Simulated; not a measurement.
# Ta3N5: the cost of one run

Program: an electronic-structure code. Level of theory: DFT PBE, scalar-relativistic, plane waves, PAW. These are calculated values, not measurements.

1 further run of the same task is left out (set aside as unsound or not needed).

## Step 1: Starting point

It takes space group Cmcm (No. 63, orthorhombic). Conventional cell: a = 3.902 Å, b = 10.305 Å, c = 10.339 Å, α = 90.00°, β = 90.00°, γ = 90.00°. Ta (site symmetry m2m) is surrounded by 6 N at 2.06 to 2.15 Å. Ta (site symmetry m) is surrounded by 6 N at 1.96 to 2.27 Å. Around N (site symmetry m2m) lie 4 Ta at 2.06 to 2.24 Å. N (site symmetry m) has 3 Ta at 1.96 to 2.06 Å as nearest neighbours. Around N (site symmetry m) lie 4 Ta at 2.05 to 2.27 Å.

Structure file:

```
CELL_PARAMETERS angstrom
1.95076 -5.15270 0.00000
1.95076 5.15270 0.00000
0.00000 0.00000 10.33921
ATOMIC_POSITIONS crystal
Ta 0.80227 0.19773 0.25000
Ta 0.19773 0.80227 0.75000
Ta 0.86660 0.13340 0.55947
Ta 0.13340 0.86660 0.05947
Ta 0.13340 0.86660 0.44053
Ta 0.86660 0.13340 0.94053
N 0.23673 0.76327 0.25000
N 0.76327 0.23673 0.75000
N 0.95308 0.04692 0.11928
N 0.04692 0.95308 0.61928
N 0.04692 0.95308 0.88072
N 0.95308 0.04692 0.38072
N 0.69142 0.30858 0.07390
N 0.30858 0.69142 0.57390
N 0.30858 0.69142 0.92610
N 0.69142 0.30858 0.42610
```

It is the result of an earlier relaxation at this level (volume 12.99 Å³/atom; gap on the mesh: 1.25 eV).

## Step 2: A stricter relaxation

Response functions are second derivatives at a minimum, so forces and stress are first brought close to zero on the mesh and occupations that the response runs use.

Input file input.yaml:

```yaml
crystal:
  lattice:
    - [1.9507604467, -5.1527032604, 0.0]
    - [1.9507604467, 5.1527032604, 0.0]
    - [0.0, 0.0, 10.3392099327]
  atoms:
    - { symbol: Ta, position: [0.8022670982, 0.1977329018, 0.25] }
    - { symbol: Ta, position: [0.1977329018, 0.8022670982, 0.75] }
    - { symbol: Ta, position: [0.8666023272, 0.1333976728, 0.5594698473] }
    - { symbol: Ta, position: [0.1333976728, 0.8666023272, 0.0594698473] }
    - { symbol: Ta, position: [0.1333976728, 0.8666023272, 0.4405301527] }
    - { symbol: Ta, position: [0.8666023272, 0.1333976728, 0.9405301527] }
    - { symbol: "N", position: [0.2367269658, 0.7632730342, 0.25] }
    - { symbol: "N", position: [0.7632730342, 0.2367269658, 0.75] }
    - { symbol: "N", position: [0.9530817066, 0.0469182934, 0.1192750761] }
    - { symbol: "N", position: [0.0469182934, 0.9530817066, 0.6192750761] }
    - { symbol: "N", position: [0.0469182934, 0.9530817066, 0.8807249239] }
    - { symbol: "N", position: [0.9530817066, 0.0469182934, 0.3807249239] }
    - { symbol: "N", position: [0.6914231448, 0.3085768552, 0.073901603] }
    - { symbol: "N", position: [0.3085768552, 0.6914231448, 0.573901603] }
    - { symbol: "N", position: [0.3085768552, 0.6914231448, 0.926098397] }
    - { symbol: "N", position: [0.6914231448, 0.3085768552, 0.426098397] }
basis:
  ecutwfc: 420
kpoints:
  mp_grid: { grid: [8, 8, 4] }
hamiltonian:
  xc: pbe
scf:
  occupations: { method: fixed }
output:
  forces: true
  stress: true
  eigenvalues: true
relax:
  adjacent_minimum: "off"
  f_tol: 0.001
  max_steps: 60
  cell: { stress_tol: 0.01 }
```

Launch:

```sh
dft run input.yaml --threads 8 --pin off --max-ram 22528MiB --backend cpu --events-out ev --progress --plain --runs-dir out
```

**Question.** How long does this run take on 8 threads of Intel Xeon Platinum 8259CL at 2.50GHz (Skylake/Cascade Lake), shared host, and how much memory does it need?

About 52 s, with a peak of 1.5 GiB.
